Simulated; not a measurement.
# Al2Cu: properties at the relaxed cell, part 4 of 4

This session takes Al2Cu and sets out to relax it again with other functionals.

DFT PBE, scalar-relativistic, plane waves, PAW. The steps go on from the part before. Steps at another level of theory say so in their titles or inputs.

## 5. The cell under r2SCAN

Input file input.yaml:

```yaml
crystal:
  lattice:
    - [-2.0446280084, 2.0446280084, 2.8912313631]
    - [2.0446280084, -2.0446280084, 2.8912313631]
    - [2.0446280084, 2.0446280084, -2.8912313631]
  atoms:
    - { symbol: Al, position: [0.75, 0.25, 0.5] }
    - { symbol: Al, position: [0.25, 0.75, 0.5] }
    - { symbol: Cu, position: [0.5, 0.5, 0.0] }
basis:
  ecutwfc: 500
kpoints:
  mp_grid: { grid: [14, 14, 14] }
hamiltonian:
  xc: r2scan
scf:
  occupations: { method: gaussian, width: 0.1 }
output:
  forces: true
  stress: true
  eigenvalues: true
relax:
  adjacent_minimum: "off"
  f_tol: 0.005
  max_steps: 50
  cell: { stress_tol: 0.05 }
```

Started as:

```sh
> dft run input.yaml --threads 1 --pin off --max-ram 2560MiB --backend cpu --events-out ev --progress --plain --runs-dir out
```

Output:

```text
Warning: RAYON_NUM_THREADS=1 ignored (pool sized by the plan → 1); use --threads N
Engine: dft, x86_64-unknown-linux-gnu
Pseudopotentials: kind: paw
Pseudopotential: Al, paw, valence charge 3, recommended cutoff 500 eV (meta_gga), Al.paw
Pseudopotential: Cu, paw, valence charge 19, recommended cutoff 500 eV (meta_gga), Cu.paw
Functional definition: r2SCAN
  parameter k0 = 0.174
  parameter k1 = 0.065
  parameter a1 = 4.9479
  exchange = r2scan_x(k0 = k0, k1 = k1, a1 = a1)
  correlation = r2scan_c
Crystal: 3 atoms, lattice volume = 48.347 Å³
Basis set: ecut = 500 eV, 1243 PW (Γ), exchange–correlation on 120×120×120 points (64 copies of the dense FFT grid, shifted against one another)
Bands: 17, of which v1, the nominal top of the filled ones, is band 13 counted from 1 (12 counted from 0)
Symmetry: 16 space group operations
Space group: I4/mmm (ITA 139), of the structure as read, at distance tolerance 3.6e-5 Å
k-points: 244 of 2744
Non-local potential: Al, projectors of the file, l = 0: 2, l = 1: 2, l = 2: 1
Non-local potential: Cu, projectors of the file, l = 0: 3, l = 1: 2, l = 2: 3, l = 3: 1
PAW form: soft (Blöchl's): semilocal exchange-correlation on the pseudo side does not see the compensation charge
PAW frozen core: Al, regenerated for the run's functional (the file was generated under x = pbe(κ = 0.804, μ = 0.2195149727645171), c = pbe(β = 0.06672455060314922))
PAW frozen core: Cu, regenerated for the run's functional (the file was generated under x = pbe(κ = 0.804, μ = 0.2195149727645171), c = pbe(β = 0.06672455060314922))
PAW one-centre angular grid: Al, 302 points (default); XC on 160 Gauss nodes
PAW one-centre angular grid: Cu, 590 points (default); XC on 160 Gauss nodes
Initial density: superposition of atomic densities (neutral atoms: chi_scale 0, normalization atom), corrected by the library's trained network
Initial wavefunctions: pseudopotential atomic-orbital guess
Functional: x = r2scan, c = r2scan; τ floored in thin density (d = 2e-4 eV/Å³)
SCF iter   1: F=—  HF=-7712.684777 eV  |F-HF|=—  |Δ(HF+E_count)|=         —  Δρ=2.34e-2  dr2=1.89e-1  dr2_τ=1.04e-2  ethr=1.77e-3  ⟨swp⟩=5.2  Hψ=21118  notcnv=0
preconditioner: auto → Kerker (q_TF=auto, 2.444 Å⁻¹)  [metal: Δε(μ)=0.041 eV  Ē_g=8.979 eV  σ=0.100 eV  W_gap=0.23  n_scr=14 (ndim 8)  ℏωp=22.0 eV  f_vac=0.002  D(μ)=0.98/eV (n_scr^D=8)]
SCF iter   2: F=—  HF=-7712.714258 eV  |F-HF|=—  |Δ(HF+E_count)|=   2.95e-2  Δρ=1.92e-2  dr2=9.05e-2  dr2_τ=9.55e-4  ethr=7.55e-4  ⟨swp⟩=2.0  Hψ=8865  notcnv=0  defer=75
SCF iter   3: F=—  HF=-7712.687055 eV  |F-HF|=—  |Δ(HF+E_count)|=   2.72e-2  Δρ=4.45e-3  dr2=1.21e-2  dr2_τ=2.78e-5  ethr=3.62e-4  ⟨swp⟩=2.0  Hψ=6845  notcnv=0  defer=75
SCF iter   4: F=—  HF=-7712.683997 eV  |F-HF|=—  |Δ(HF+E_count)|=   3.06e-3  Δρ=1.39e-3  dr2=5.86e-4  dr2_τ=7.57e-6  ethr=4.84e-5  ⟨swp⟩=1.0  Hψ=6100  notcnv=0  defer=75
SCF iter   5: F=—  HF=-7712.684124 eV  |F-HF|=—  |Δ(HF+E_count)|=   1.27e-4  Δρ=5.47e-4  dr2=1.64e-4  dr2_τ=9.74e-7  ethr=2.34e-6  ⟨swp⟩=2.0  Hψ=5485  notcnv=0  defer=75
SCF iter   6: F=—  HF=-7712.684106 eV  |F-HF|=—  |Δ(HF+E_count)|=   1.80e-5  Δρ=2.52e-4  dr2=3.67e-5  dr2_τ=1.06e-7  ethr=6.56e-7  ⟨swp⟩=2.0  Hψ=6650  notcnv=0  defer=75
SCF iter   7: F=—  HF=-7712.684105 eV  |F-HF|=—  |Δ(HF+E_count)|=   1.26e-6  Δρ=7.64e-5  dr2=3.58e-6  dr2_τ=8.52e-9  ethr=1.47e-7  ⟨swp⟩=1.0  Hψ=4097  notcnv=0  defer=75
SCF iter   8: F=—  HF=-7712.684104 eV  |F-HF|=—  |Δ(HF+E_count)|=   1.90e-7  Δρ=1.44e-5  dr2=1.81e-7  dr2_τ=6.95e-10  ethr=1.43e-8  ⟨swp⟩=2.0  Hψ=5780  notcnv=0  defer=75
SCF iter   9: F=-7712.684105 eV  HF=-7712.684105 eV  |F-HF|=2.90e-9  |Δ(HF+E_count)|=   2.44e-8  Δρ=3.00e-6  dr2=6.06e-9  dr2_τ=5.67e-11  ethr=4.00e-10  ⟨swp⟩=4.9  Hψ=14417  notcnv=0
the search or the solves at the SCF's close seem to have found levels that the self-consistency loop had missed (the run counts 2). By its estimate they hold under 1e-12 electrons; where the run keeps them, the occupations were computed again with them
SCF 1 converged in 9 iterations: F = -7712.684105 eV  dr2 = 6.06e-9
relax step   1: F+E_penalty+E_count = -7712.68410452 eV  Δ(F+E_penalty+E_count) = +0.000e0 eV  max|allowed force component| = 8.095e-18 eV/Å  Δτ_max = 0.0000 Å  P = -2.568 GPa  Ω = 48.347 Å³  (9 SCF iters, dr2 threshold 1.00e-7 eV, accepted)
Crystal: 3 atoms, lattice volume = 47.436 Å³
Initial density: handed on by an earlier stage of this run
Initial wavefunctions: those handed on with the density
iter 1 solved again at ethr=6.01e-5 eV; its pass at ethr=3.10e-3 eV (dr2=1.50e-2 eV) is discarded
SCF iter   1: F=—  HF=-7712.690479 eV  |F-HF|=—  |Δ(HF+E_count)|=         —  Δρ=6.76e-3  dr2=1.50e-2  dr2_τ=3.86e-3  ethr=6.01e-5  ⟨swp⟩=1.0  Hψ=23713  notcnv=0
preconditioner: auto → Kerker (q_TF=auto, 2.452 Å⁻¹)  [metal: Δε(μ)=0.048 eV  Ē_g=8.866 eV  σ=0.100 eV  W_gap=0.26  n_scr=14 (ndim 8)  ℏωp=22.2 eV  f_vac=0.000  D(μ)=0.94/eV (n_scr^D=8)]
SCF iter   2: F=—  HF=-7712.696030 eV  |F-HF|=—  |Δ(HF+E_count)|=   5.55e-3  Δρ=6.10e-3  dr2=8.80e-3  dr2_τ=8.72e-5  ethr=6.01e-5  ⟨swp⟩=2.2  Hψ=7997  notcnv=0
SCF iter   3: F=—  HF=-7712.693527 eV  |F-HF|=—  |Δ(HF+E_count)|=   2.50e-3  Δρ=7.20e-4  dr2=2.51e-4  dr2_τ=1.81e-6  ethr=3.52e-5  ⟨swp⟩=2.0  Hψ=6596  notcnv=0  defer=13
SCF iter   4: F=—  HF=-7712.693496 eV  |F-HF|=—  |Δ(HF+E_count)|=   3.10e-5  Δρ=3.96e-4  dr2=3.08e-5  dr2_τ=8.43e-7  ethr=1.01e-6  ⟨swp⟩=2.0  Hψ=6664  notcnv=0  defer=13
SCF iter   5: F=—  HF=-7712.693538 eV  |F-HF|=—  |Δ(HF+E_count)|=   4.12e-5  Δρ=3.78e-4  dr2=3.38e-5  dr2_τ=5.05e-8  ethr=1.23e-7  ⟨swp⟩=2.3  Hψ=6783  notcnv=0  defer=13
SCF iter   6: F=—  HF=-7712.693540 eV  |F-HF|=—  |Δ(HF+E_count)|=   2.58e-6  Δρ=6.26e-5  dr2=1.63e-6  dr2_τ=1.06e-8  ethr=1.23e-7  ⟨swp⟩=2.7  Hψ=6120  notcnv=0  defer=13
SCF iter   7: F=-7712.693541 eV  HF=-7712.693541 eV  |F-HF|=2.84e-8  |Δ(HF+E_count)|=   4.14e-7  Δρ=1.43e-5  dr2=1.61e-7  dr2_τ=1.10e-9  ethr=1.20e-9  ⟨swp⟩=5.4  Hψ=17844  notcnv=0
SCF 2 converged in 7 iterations: F = -7712.693541 eV  dr2 = 1.61e-7
relax step   2: F+E_penalty+E_count = -7712.69354064 eV  Δ(F+E_penalty+E_count) = -9.436e-3 eV  max|allowed force component| = 2.429e-17 eV/Å  Δτ_max = 0.0000 Å  P = -0.666 GPa  Ω = 47.436 Å³  energy of the carried Pulay correction = +1.521e-4 eV  (7 SCF iters, dr2 threshold 3.00e-7 eV, accepted)
Crystal: 3 atoms, lattice volume = 47.126 Å³
iter 1 solved again at ethr=8.02e-6 eV; its pass at ethr=3.10e-3 eV (dr2=2.00e-3 eV) is discarded
SCF iter   1: F=—  HF=-7712.693845 eV  |F-HF|=—  |Δ(HF+E_count)|=         —  Δρ=2.35e-3  dr2=1.81e-3  dr2_τ=4.66e-4  ethr=8.02e-6  ⟨swp⟩=1.0  Hψ=19723  notcnv=0
preconditioner: auto → Kerker (q_TF=auto, 2.455 Å⁻¹)  [metal: Δε(μ)=0.051 eV  Ē_g=8.939 eV  σ=0.100 eV  W_gap=0.28  n_scr=14 (ndim 8)  ℏωp=22.3 eV  f_vac=0.000  D(μ)=0.93/eV (n_scr^D=0)]
SCF iter   2: F=—  HF=-7712.694507 eV  |F-HF|=—  |Δ(HF+E_count)|=   6.61e-4  Δρ=2.10e-3  dr2=1.03e-3  dr2_τ=1.03e-5  ethr=7.23e-6  ⟨swp⟩=2.8  Hψ=7248  notcnv=0
SCF iter   3: F=—  HF=-7712.694210 eV  |F-HF|=—  |Δ(HF+E_count)|=   2.96e-4  Δρ=2.64e-4  dr2=3.61e-5  dr2_τ=2.34e-7  ethr=4.13e-6  ⟨swp⟩=2.1  Hψ=5833  notcnv=0
SCF iter   4: F=—  HF=-7712.694208 eV  |F-HF|=—  |Δ(HF+E_count)|=   2.08e-6  Δρ=1.47e-4  dr2=4.43e-6  dr2_τ=1.17e-7  ethr=1.44e-7  ⟨swp⟩=2.0  Hψ=5805  notcnv=0
SCF iter   5: F=—  HF=-7712.694213 eV  |F-HF|=—  |Δ(HF+E_count)|=   5.00e-6  Δρ=1.31e-4  dr2=4.01e-6  dr2_τ=5.84e-9  ethr=1.77e-8  ⟨swp⟩=2.2  Hψ=5979  notcnv=0
SCF iter   6: F=-7712.694214 eV  HF=-7712.694214 eV  |F-HF|=3.33e-8  |Δ(HF+E_count)|=   4.58e-7  Δρ=2.15e-5  dr2=2.23e-7  dr2_τ=1.30e-9  ethr=1.20e-9  ⟨swp⟩=3.1  Hψ=15771  notcnv=0
SCF 3 converged in 6 iterations: F = -7712.694214 eV  dr2 = 2.23e-7
relax step   3: F+E_penalty+E_count = -7712.69421386 eV  Δ(F+E_penalty+E_count) = -6.732e-4 eV  max|allowed force component| = 5.782e-18 eV/Å  Δτ_max = 0.0000 Å  P = +0.030 GPa  Ω = 47.126 Å³  energy of the carried Pulay correction = +2.046e-4 eV  (6 SCF iters, dr2 threshold 3.00e-7 eV, accepted)
Initial wavefunctions: pseudopotential atomic-orbital guess (no wavefunctions were taken with the density)
iter 1 solved again at ethr=3.30e-8 eV; its pass at ethr=3.10e-3 eV (dr2=8.25e-6 eV) is discarded
SCF iter   1: F=—  HF=-7712.694027 eV  |F-HF|=—  |Δ(HF+E_count)|=         —  Δρ=2.62e-5  dr2=2.64e-7  dr2_τ=1.14e-7  ethr=3.30e-8  ⟨swp⟩=3.1  Hψ=32283  notcnv=0
preconditioner: auto → Kerker (q_TF=auto, 2.455 Å⁻¹)  [metal: Δε(μ)=0.053 eV  Ē_g=8.954 eV  σ=0.100 eV  W_gap=0.29  n_scr=14 (ndim 8)  ℏωp=22.3 eV  f_vac=0.000  D(μ)=0.93/eV (n_scr^D=0)]
SCF iter   2: F=—  HF=-7712.694026 eV  |F-HF|=—  |Δ(HF+E_count)|=   1.76e-6  Δρ=5.69e-5  dr2=1.13e-6  dr2_τ=1.10e-8  ethr=1.06e-9  ⟨swp⟩=2.0  Hψ=7182  notcnv=0
SCF iter   3: F=—  HF=-7712.694026 eV  |F-HF|=—  |Δ(HF+E_count)|=   7.15e-9  Δρ=1.96e-5  dr2=1.02e-7  dr2_τ=5.60e-9  ethr=1.06e-9  ⟨swp⟩=2.9  Hψ=7240  notcnv=0
SCF iter   4: F=—  HF=-7712.694026 eV  |F-HF|=—  |Δ(HF+E_count)|=   7.23e-8  Δρ=6.55e-6  dr2=1.88e-8  dr2_τ=1.01e-10  ethr=4.08e-10  ⟨swp⟩=2.0  Hψ=6903  notcnv=0
SCF iter   5: F=—  HF=-7712.694026 eV  |F-HF|=—  |Δ(HF+E_count)|=   1.56e-8  Δρ=3.11e-6  dr2=5.46e-9  dr2_τ=6.71e-11  ethr=7.50e-11  ⟨swp⟩=2.0  Hψ=6986  notcnv=0
SCF iter   6: F=—  HF=-7712.694026 eV  |F-HF|=—  |Δ(HF+E_count)|=  9.30e-10  Δρ=2.59e-6  dr2=1.53e-9  dr2_τ=1.13e-11  ethr=2.19e-11  ⟨swp⟩=2.0  Hψ=6210  notcnv=0
SCF iter   7: F=—  HF=-7712.694026 eV  |F-HF|=—  |Δ(HF+E_count)|=  2.17e-10  Δρ=4.52e-7  dr2=5.04e-11  dr2_τ=8.26e-13  ethr=6.12e-12  ⟨swp⟩=2.4  Hψ=5982  notcnv=0
SCF iter   8: F=-7712.694026 eV  HF=-7712.694026 eV  |F-HF|=3.64e-12  |Δ(HF+E_count)|=  2.09e-11  Δρ=6.74e-8  dr2=3.56e-12  dr2_τ=6.00e-14  ethr=1.00e-12  ⟨swp⟩=5.1  Hψ=16203  notcnv=0
SCF 4 converged in 8 iterations: F = -7712.694026 eV  dr2 = 3.56e-12
relax step   4: F+E_penalty+E_count = -7712.69402562 eV  Δ(F+E_penalty+E_count) = +1.882e-4 eV  max|allowed force component| = 2.313e-18 eV/Å  Δτ_max = 0.0000 Å  P = +0.026 GPa  Ω = 47.126 Å³  stress off target by 2.65e-2 GPa  SCF on the basis re-selected at this cell (its energy is not comparable with the rows above)  (8 SCF iters)
basis re-selected at this cell: Δ(F+E_penalty+E_count) = +1.882e-4 eV, ΔP = -0.004 GPa vs the last step (what re-selecting the basis moved, of the pressure what is left beyond the Pulay correction that the steps carried, after the strain that the cell walked since its last selection, with what the two solves' SCF thresholds leave and, on support functions, any second-order correction that the steps lacked; it is no measure of the basis error at this ecutwfc). This SCF's stress stands 2.65e-2 GPa from its target on what of the cell is left free (relax.cell.stress_tol is 5.00e-2 GPa) and its largest allowed force component is 2.31e-18 eV/Å (relax.f_tol is 5.00e-3 eV/Å): within both
SCF converged after 8 iterations
Free energy (F): -7712.694026 eV
Harris-Foulkes:  -7712.694026 eV  (|F-HF|=3.64e-12)
Internal energy: -7712.689366 eV  (E = F + TS)
E sigma→0 (E₀):  -7712.691696 eV
Entropy (-TS):   -0.004660 eV (-1.553 meV/atom)
Fermi energy:    9.320795 eV
--- Per-component energies (eV) ---
  E_band       = -517.863625
  E_kinetic    = 346.485928
  E_local      = -5896.028433  (includes V_loc(G=0)·N_el)
  E_nonlocal   = 404.503854
  E_hartree    = 2643.843694
  E_xc         = -158.844432
  E_vxc        = -190.049941  (∫ρ·V_xc dr)
  E_paw        = -2616.039075  (= ΣΔE_a)
  E_vpaw       = -482.605115  (= ΣTr[D̂ρ^β])
  E_aug_tail   = 0.000146  (compensation charges beyond the density's cutoff)
  E_vtau       = 12.142685  (kinetic-family band-sum trace: ∫τ·v_τ [+ j·A + Jᵃ·Aᵃ] dr)
  E_ewald      = -2436.189725
  E_core_change = -0.421324  (= ΣΔE_core)
  E_smearing   = -0.004660  (= −TS)
  E_closure    = -0.000000  (closes the sum)
  Σ components = -7712.694026   (vs F -7712.694026, Δ=0.00e0)
--- Forces (eV/Å), atoms counted from 1 ---
  atom   1  Al     0.00000000    -0.00000000     0.00000000
  atom   2  Al     0.00000000    -0.00000000     0.00000000
  atom   3  Cu    -0.00000000    -0.00000000     0.00000000
  max |Σ_I F_I| component: 6.94e-18 eV/Å
--- Stress (GPa, compression-positive) ---
        0.026524       0.000000       0.000000
        0.000000       0.026524       0.000000
        0.000000      -0.000000       0.026119
  P = ⅓ Tr σ = 0.0264 GPa (0.264 kbar)
--- Band table (eV; the first three rows and the last of 244) ---
  k-point 0: bands = ["-108.4354", "-64.2242", "-64.2242", "-64.2242", "-1.4940", "4.6050", "4.6050", "4.6050", "5.1803", "5.1803", "12.3370", "12.3370", "12.3370", "12.4739", "12.4739", "12.4739", "14.4593"]
  k-point 1: bands = ["-108.4354", "-64.2243", "-64.2243", "-64.2242", "-1.3969", "4.5768", "4.6198", "4.6198", "5.1626", "5.1889", "11.1736", "11.1736", "11.9675", "12.0863", "13.7724", "13.7725", "15.0274"]
  k-point 2: bands = ["-108.4354", "-64.2243", "-64.2243", "-64.2243", "-1.1063", "4.4974", "4.6651", "4.6651", "5.1097", "5.2132", "10.0880", "10.0880", "10.9854", "11.4451", "13.6522", "15.2404", "15.2405"]
  k-point 243: bands = ["-108.4354", "-64.2244", "-64.2243", "-64.2243", "2.8815", "3.1276", "4.0255", "5.1594", "5.1594", "5.3556", "5.4398", "7.1737", "7.1737", "9.9411", "11.1047", "18.7964", "20.8439"]
--- Relaxed structure (3 steps of the walk, 3 accepted, 1 SCFs on fresh bases) ---
  F+E_penalty+E_count = -7712.69402562 eV   max|allowed force component| = 2.313e-18 eV/Å   (the final SCF, on the basis selected at the relaxed cell)
  cell:  # Å, volume = 47.1257 Å³
    - [-2.027185925945364, 2.027185925945364, 2.8668849485317596]
    - [2.027185925945364, -2.027185925945364, 2.8668849485317596]
    - [2.027185925945364, 2.027185925945364, -2.8668849485317596]
  atoms:
    - { symbol: Al, position: [0.75, 0.24999999999999997, 0.5] }
    - { symbol: Al, position: [0.24999999999999997, 0.75, 0.5] }
    - { symbol: Cu, position: [0.49999999999999994, 0.49999999999999994, 1.9540588784172408e-35] }
```

Wall time 67 s (1 thread of Intel Xeon Platinum 8488C (Sapphire Rapids), shared host); peak memory 0.69 GiB.

Relaxation path:

```
step  energy from step 1 (eV/cell)  largest force component (eV/Å)  pressure (GPa)  volume (Å³)
   1                        0.0000                          0.0000           -2.57        48.35
   2                       -0.0094                          0.0000           -0.67        47.44
   3                       -0.0101                          0.0000            0.03        47.13
   4                       -0.0099                          0.0000            0.03        47.13
```

Step 1 is the start. Step 4 repeats the geometry before it on a plane-wave basis chosen anew for that cell, so its energy need not be comparable with the rows above.

Lengths and angles in the start's conventional setting:

|  | before | after | change |
| --- | --- | --- | --- |
| a (Å) | 5.783 | 5.734 | -0.9 % |
| b (Å) | 5.783 | 5.734 | -0.9 % |
| c (Å) | 5.782 | 5.734 | -0.8 % |
| volume (Å³/atom) | 16.12 | 15.71 | -2.5 % |
| shortest distance (Å) | 2.504 | 2.483 | -0.8 % |
| space group (0.01 Å) | Fm-3m | Fm-3m | same |

## 6. Relaxed cells side by side

Lengths are those of the vectors of the cell that was run.

```tsv
functional	a (Å)	b (Å)	c (Å)	volume (Å³/atom)	against the listed cell	gap on the mesh (eV)
PBE	4.089	4.089	4.089	16.12	+2.8 %	0.00
PBEsol	4.049	4.049	4.049	15.64	-0.2 %	0.00
PBE+D3(BJ)	4.035	4.035	4.035	15.49	-1.2 %	0.00
LDA	4.010	4.010	4.010	15.20	-3.0 %	0.00
r2SCAN	4.054	4.054	4.054	15.71	+0.2 %	0.00
```

## 7. Conclusions

The summary covers parts 1 to 4.

The volumes rise in the order LDA, PBE+D3(BJ), PBEsol, r2SCAN, PBE, over 6.1 %.
